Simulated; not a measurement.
Write the native input for the program that does the following.

- Task: single point
- Functional: PBE
- Potentials or basis: built-in PAW
- Cutoff: 420 eV (not typed: the program's choice for these potentials)
- k mesh: 10 × 10 × 10
- Occupations: fermi-dirac, width 0.05 eV
- Spin: collinear spin, ferromagnetic start
- Starting moments: [2.0, 1.0, 0.0, 0.0] μB

Crystal: TiVC2.

```
V Ti C
1.0
     1.49870    0.86528    4.91160
    -1.49870    0.86528    4.91160
     0.00000   -1.73055    4.91160
V Ti C
1 1 2
Direct
  0.99661 0.99843 0.00071
  0.51009 0.47795 0.51620
  0.73967 0.72495 0.76572
  0.25979 0.25421 0.23927
```

The cell comes from a database or a generator and needn't be the stable form of this composition.

The cell isn't the ideal one: atoms moved at random, drawn with an rms of 0.05 Å.

These files were run (other wordings do the same):

input.yaml

```yaml
crystal:
  lattice:
    - [1.498701984, 0.8652759939, 4.9115993454]
    - [-1.498701984, 0.8652759939, 4.9115993454]
    - [0.0, -1.7305519878, 4.9115993454]
  atoms:
    - { symbol: V, position: [-0.003393, -0.001566, 0.000705], spin: 2.0 }
    - { symbol: Ti, position: [0.510087, 0.477949, 0.516202], spin: 1.0 }
    - { symbol: C, position: [0.739672, 0.724951, 0.765717] }
    - { symbol: C, position: [0.259789, 0.254208, 0.239265] }
hamiltonian:
  xc: pbe
  pseudopotentials: { kind: paw }
magnetization:
  spin_polarized: true
kpoints:
  mp_grid: { grid: [10, 10, 10] }
scf:
  occupations: { method: fermi_dirac, width: 0.05 }
output:
  forces: true
  stress: true
  eigenvalues: true
```

Potentials or basis: built-in PAW.

Command:

```bash
$ dft run input.yaml --threads 2 --pin off --max-ram 5120MiB --backend cpu --events-out ev --progress --plain --runs-dir out
```

Results of the run:

```
Pressure               : 0.0 GPa
Largest force          : 1.154 eV/Å
Band gap on the k mesh : none (metal or under the smearing width)
Net moment             : 0.00 μB per cell
Absolute moment        : 0.00 μB per cell
```

Caveat: the pressure holds a Pulay correction of +0.3 GPa for the finite cutoff; the starting moments weren't kept.

It took 74 s on 2 threads of Arm Neoverse V1 (shared host), peak memory 1 GiB.
